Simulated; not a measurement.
# AlGeH₄NO: reading failed and doubtful runs

3 inputs were typed for AlGeH₄NO. Each is run as it stands; the log then has to tell whether the result can be used.

Program: an electronic-structure code, Gaussian basis. Level of theory: the settings change from run to run. These are calculated values, not measurements.

## Step 1: The geometry

The geometry comes from an earlier relaxation with PBE0-D4 in a triple-zeta def2 set; it is a stationary point, not always the lowest conformer.

SMILES `[NH2][Al]1[O][GeH2]1`, 8 atoms, charge 0, spin multiplicity 1.

Atoms are counted from 1 here; the program's logs count them from 0.

Bond lengths: N1–Al2 1.753 Å, N1–H5 1.008 Å, N1–H6 1.006 Å, Al2–O3 1.703 Å, Al2–Ge4 2.320 Å, O3–Ge4 1.877 Å, Ge4–H7 1.545 Å, Ge4–H8 1.545 Å. Angles: Al2–N1–H5 124.7°, Al2–N1–H6 124.6°, H5–N1–H6 110.7°, N1–Al2–O3 138.4°, N1–Al2–Ge4 168.6°, O3–Al2–Ge4 53.0°, Al2–O3–Ge4 80.6°, Al2–Ge4–O3 46.4°, Al2–Ge4–H7 125.9°, Al2–Ge4–H8 125.9°, O3–Ge4–H7 110.3°, O3–Ge4–H8 110.3°, H7–Ge4–H8 107.4°.

## Step 2: Input 1

File in.yaml:

```yaml
crystal:
  periodic: [false, false, false]
  atoms:
    - {symbol: N, position_ang: [-0.813823, 1.982214, -0.419702]}
    - {symbol: Al, position_ang: [-0.130828, 0.407182, -0.067008]}
    - {symbol: O, position_ang: [1.100682, -0.259858, 0.902314]}
    - {symbol: Ge, position_ang: [0.457736, -1.830309, 0.101229]}
    - {symbol: H, position_ang: [-0.498559, 2.848303, -0.012389]}
    - {symbol: H, position_ang: [-1.575235, 2.145554, -1.057341]}
    - {symbol: H, position_ang: [1.588085, -2.531762, -0.683922]}
    - {symbol: H, position_ang: [-0.035857, -2.818526, 1.181018]}
basis:
  gaussian: {orbitals: def2-SVP}
magnetization: {spin_polarized: true, initial_magnetization: 4}
hamiltonian: {xc: {name: B3LYP5}}
```

Launch:

```sh
$ dft run in.yaml --threads 2 --pin off --events-out ev --progress --plain --max-ram 4352MiB
```

Log:

```text
Functional definition: B3LYP5
  name "B3LYP5"
  cite "Stephens, Devlin, Chabalowski & Frisch, J. Phys. Chem. 98, 11623 (1994) doi:10.1021/j100096a001"
  cite "Becke, Phys. Rev. A 38, 3098 (1988) doi:10.1103/PhysRevA.38.3098"
  cite "Lee, Yang & Parr, Phys. Rev. B 37, 785 (1988) doi:10.1103/PhysRevB.37.785"
  cite "Vosko, Wilk & Nusair, Can. J. Phys. 58, 1200 (1980) doi:10.1139/p80-159"
  parameter a0 = 0.2
  parameter ax = 0.72
  parameter ac = 0.81
  exchange = (1 - a0 - ax)*slater_x + ax*b88_x + a0*exact_x
  correlation = (1 - ac)*vwn5_c + ac*lyp_c
950 factors; integrals over basis functions are off by at most 1.3e-3 eV
mean field evaluation 1: about -66677.7771 eV, gradient 5.9e1 eV
mean field evaluation 2: about -66535.1735 eV, gradient 1.5e2 eV
mean field evaluation 4: about -66684.2808 eV, gradient 3.1e1 eV
mean field evaluation 8: about -66693.1596 eV, gradient 6.5e0 eV
mean field evaluation 16: about -66693.5593 eV, gradient 3.7e-2 eV
mean field evaluation 32: about -66693.3663 eV, gradient 8.5e-1 eV
mean field -66693.55929165 eV, -2450.9430974498 hartree, gradient 4.0e-5 eV, S^2 6.008044; 5 other end points of the search recorded, 0 dependent functions left out
reference -66693.55955899 eV, -2450.9431072747 hartree; 34, 30 occupied and 64, 68 virtual orbitals, 950 factors
Total energy: -66693.55955899 eV, -2450.9431072747 hartree
```

Wall time 7.5 s (2 threads of Arm Neoverse V1, shared host).

**Diagnosis.** It ended without an error, which proves nothing about the input. The spin is set far too high for this molecule. It asks for 4 unpaired electrons; the ground state has 0. Its energy belongs to an excited spin state, not the ground state. Fix: set initial_magnetization back to that of the ground state.

## Step 3: Input 2

File in.yaml:

```yaml
crystal:
  periodic: [false, false, false]
  atoms:
    - {symbol: N, position_ang: [-0.781270, 1.902925, -0.402914]}
    - {symbol: Al, position_ang: [-0.125594, 0.390895, -0.064328]}
    - {symbol: O, position_ang: [1.056655, -0.249464, 0.866222]}
    - {symbol: Ge, position_ang: [0.439426, -1.757096, 0.097180]}
    - {symbol: H, position_ang: [-0.478617, 2.734371, -0.011894]}
    - {symbol: H, position_ang: [-1.512226, 2.059732, -1.015047]}
    - {symbol: H, position_ang: [1.524562, -2.430491, -0.656566]}
    - {symbol: H, position_ang: [-0.034423, -2.705785, 1.133777]}
basis:
  gaussian: {orbitals: "6-311G**", fitting: {mean_field: def2-universal-jkfit}}
hamiltonian: {xc: {name: revPBE0}, dispersion: d3bj}
```

Same command.

Log:

```text
Error: <dir> can't be read: No such file or directory (os error 2)
```

Run time: 0.05 s. Hardware: 2 threads of Arm Neoverse V1, shared host.

Diagnosis: Nothing was computed: the input was turned down at the start. It says: «<dir> can't be read: No such file or directory (os error 2)» The program finds no basis under the name given. Remedy: name a listed orbital basis. Its coordinates are also moved off the relaxed structure.

## Step 4: Input 3

File in.yaml:

```yaml
crystal:
  periodic: [true, true, true]
  atoms:
    - {symbol: N, position_ang: [-1.017279, 2.477767, -0.524627]}
    - {symbol: Al, position_ang: [-0.163534, 0.508978, -0.083760]}
    - {symbol: O, position_ang: [1.375852, -0.324822, 1.127893]}
    - {symbol: Ge, position_ang: [0.572170, -2.287886, 0.126536]}
    - {symbol: H, position_ang: [-0.623199, 3.560379, -0.015487]}
    - {symbol: H, position_ang: [-1.969044, 2.681943, -1.321676]}
    - {symbol: H, position_ang: [1.985106, -3.164702, -0.854903]}
    - {symbol: H, position_ang: [-0.044822, -3.523157, 1.476273]}
basis:
  gaussian: {orbitals: ANO-RCC-VTZP, nuclear_model: gaussian}
total_charge: 1
magnetization: {spin_polarized: true, initial_magnetization: 1}
hamiltonian: {xc: {name: r2SCAN}, pseudopotentials: {relativity: none}}
```

The command is unchanged.

Log:

```text
Error: YAML parse error: error: line 2 column 3: crystal: missing field `lattice` (a structure is typed as `lattice` and `atoms`, a molecule's as `atoms` in Å alone, or read from a run's directory, `checkpoint`)
 --> <input>:2:3
  |
1 | crystal:
2 |   periodic: [true, true, true]
  |   ^ crystal: missing field `lattice` (a structure is typed as `lattice` and `atoms`, a molecule's as `atoms` in Å alone, or read from a run's directory, `checkpoint`)
3 |   atoms:
4 |     - {symbol: N, position_ang: [-1.017279, 2.477767, -0.524627]}
  |
```

Run time: 0.05 s. Hardware: 2 threads of Arm Neoverse V1, shared host.

What is wrong: Refused before any calculation. The molecule is marked periodic without a cell. It also asks for charge 1 and multiplicity 2, another species or state than the molecule above. Its coordinates are also moved off the relaxed structure. Fix: set periodic to false, or give a lattice, and set charge and spin to those of the species named.

## Step 5: Summary

```
input                level      ended                                            cause    time
    1      B3LYP5/def2-SVP  converged   the spin is set far too high for this molecule   7.5 s
    2     revPBE0/6-311G**    refused  the program finds no basis under the name given  0.05 s
    3  r2SCAN/ANO-RCC-VTZP    refused   the molecule is marked periodic without a cell  0.05 s
```

In words: 1 converged, 2 refused. A refusal costs next to no computing time. The dangerous case is the input that converges on a wrong geometry, charge, spin, basis or grid: often only a look at the input shows it.
